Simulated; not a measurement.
**LaPd3 (Pm-3m): test of the smearing width in Python**

How much does the smearing width move the energy of LaPd3 (Pm-3m)? Aim: a test of the smearing width, for LaPd3 (Pm-3m), run from a script.

All numbers are computed with an electronic-structure code through its Python package. Level of theory: DFT PBEsol, plane waves, PAW.

## 1. Starting point

Symmetry: Pm-3m, No. 221, cubic system. Conventional cell: a = 4.228 Å, b = 4.228 Å, c = 4.228 Å, α = 90.00°, β = 90.00°, γ = 90.00°. La (site symmetry m-3m) has 12 Pd at 2.99 Å as nearest neighbours. Pd (site symmetry 4/mmm) is surrounded by 4 La at 2.99 Å and 8 Pd at 2.99 Å.

No structure file is read: the coordinates are typed or built in the script.

## 2. Script

Contents of smear_lapd3.py:

```python
"""Smearing width test for LaPd3."""

import warnings

import dft as az
import matplotlib.pyplot as plt

params = {
    "functional": "PBEsol",
    "cutoff_ev": 450,
    "kgrid": (6, 6, 6),
    "tolerance": 1e-07,
}


def main() -> None:
    warnings.simplefilter("ignore", az.DeckWarning)

    lapd3 = (
        az.Lattice.of((4.228, 0.0, 0.0), (0.0, 4.228, 0.0), (0.0, 0.0, 4.228))
        .atom("La", (0.0, 0.0, 0.0))
        .atom("Pd", (0.0, 0.5, 0.5))
        .atom("Pd", (0.5, 0.0, 0.5))
        .atom("Pd", (0.5, 0.5, 0.0))
    )

    job = (
        lapd3.calculation()
        .functional(params["functional"])
        .basis(params["cutoff_ev"])
        .kpoints(*params["kgrid"], center="gamma")
        .scf(tolerance=params["tolerance"])
    )

    rows = []
    for value in [0.25, 0.15, 0.1, 0.05, 0.025]:
        rep = job.occupations("cold", width=value).run(threads=1, pin="off").report
        rows.append((value, rep["free_energy_ev"] / len(rep["lattice"]["sites"]), rep["n_iterations"], rep["n_kpoints"]))

    print("  width (eV)   F/atom (eV)    iterations      k-points")
    for row in rows:
        print(f"{str(row[0]):>12s}  {row[1]:12.5f}  {row[2]:12d}  {row[3]:12d}")

    # differences from the last row
    for row in rows[:-1]:
        shift = 1000 * (row[1] - rows[-1][1])
        print(f"{row[0]}: {shift:+.2f} meV/atom" + ("  (within 5 meV)" if abs(shift) < 5 else ""))
    plt.figure(figsize=(4.5, 3))
    plt.plot([str(row[0]) for row in rows], [1000 * (row[1] - rows[-1][1]) for row in rows], "o-")
    plt.xlabel("width (eV)")
    plt.ylabel("F - F(last) (meV/atom)")
    plt.tight_layout()
    plt.savefig("smear.png", dpi=100)


if __name__ == "__main__":
    main()
```

## 3. The calls as engine input

The package turns the script's settings into the engine's input (first run):

```yaml
crystal:
  lattice:
    - [4.228, 0.0, 0.0]
    - [0.0, 4.228, 0.0]
    - [0.0, 0.0, 4.228]
  atoms:
    - { symbol: La, position: [0.0, 0.0, 0.0] }
    - { symbol: Pd, position: [0.0, 0.5, 0.5] }
    - { symbol: Pd, position: [0.5, 0.0, 0.5] }
    - { symbol: Pd, position: [0.5, 0.5, 0.0] }
basis:
  ecutwfc: 450.0
kpoints:
  mp_grid:
    grid: [6, 6, 6]
    shift: [0.0, 0.0, 0.0]
hamiltonian:
  xc: pbesol
scf:
  convergence:
    dr2_threshold: 1.0e-07
  occupations:
    method: cold
    width: 0.25
```

## 4. Launch

Run with:

```bash
python smear_lapd3.py
```

The program printed:

```text
  width (eV)   F/atom (eV)    iterations      k-points
        0.25   -6721.05685             6            20
        0.15   -6721.05571             7            20
         0.1   -6721.05528             6            20
        0.05   -6721.05536             6            20
       0.025   -6721.05558             6            20
0.25: -1.27 meV/atom  (within 5 meV)
0.15: -0.14 meV/atom  (within 5 meV)
0.1: +0.30 meV/atom  (within 5 meV)
0.05: +0.22 meV/atom  (within 5 meV)
```

It took 13 s on 1 thread of Arm Neoverse V2, shared host; peak memory 0.46 GiB.

## 5. Inputs of later runs

The engine's inputs for some of the other runs:

Run 2, against run 1:

```diff
@@ -24 +24 @@
-    width: 0.25
+    width: 0.15
```

Run 3, against run 1:

```diff
@@ -24 +24 @@
-    width: 0.25
+    width: 0.1
```

Run 4, against run 1:

```diff
@@ -24 +24 @@
-    width: 0.25
+    width: 0.05
```

Lines on the test bed's own set-up are left out of the output.

## 6. The engine's runs

One row for each of the 5 runs:

| run | width (eV) | energy from run 5 (meV/atom) | the same at zero width (meV/atom) | SCF cycles | CPU time (s) |
| --- | --- | --- | --- | --- | --- |
| 1 | 0.25 | -1.27 | -0.76 | 6 | 2.3 |
| 2 | 0.15 | -0.14 | 0.41 | 7 | 2.3 |
| 3 | 0.1 | 0.30 | 0.42 | 6 | 2.1 |
| 4 | 0.05 | 0.22 | 0.10 | 6 | 2.2 |
| 5 | 0.025 | 0.00 | 0.00 | 6 | 2.1 |

Energies are free energies F = E - TS of the smeared occupations. 

## 7. Outcome

| quantity | value |
| --- | --- |
| runs compared | 5 |
| last run but one, from the last | +0.22 meV/atom |
| within 5 meV/atom of the last run from | 0.25 |

What this shows: Going from 0.025 to 0.25 eV changes F by -1.3 meV an atom. This scheme is built to cancel the term in the square of the width, so the shifts stay small and are partly the mesh's error. What to keep in mind:
- For a metal this k-point mesh is coarse: on a finer one energies can move by several to tens of meV an atom and pressures by half a GPa or more, differences at one mesh by less.
- The narrowest width needs the finest mesh, so the last row is no converged reference.
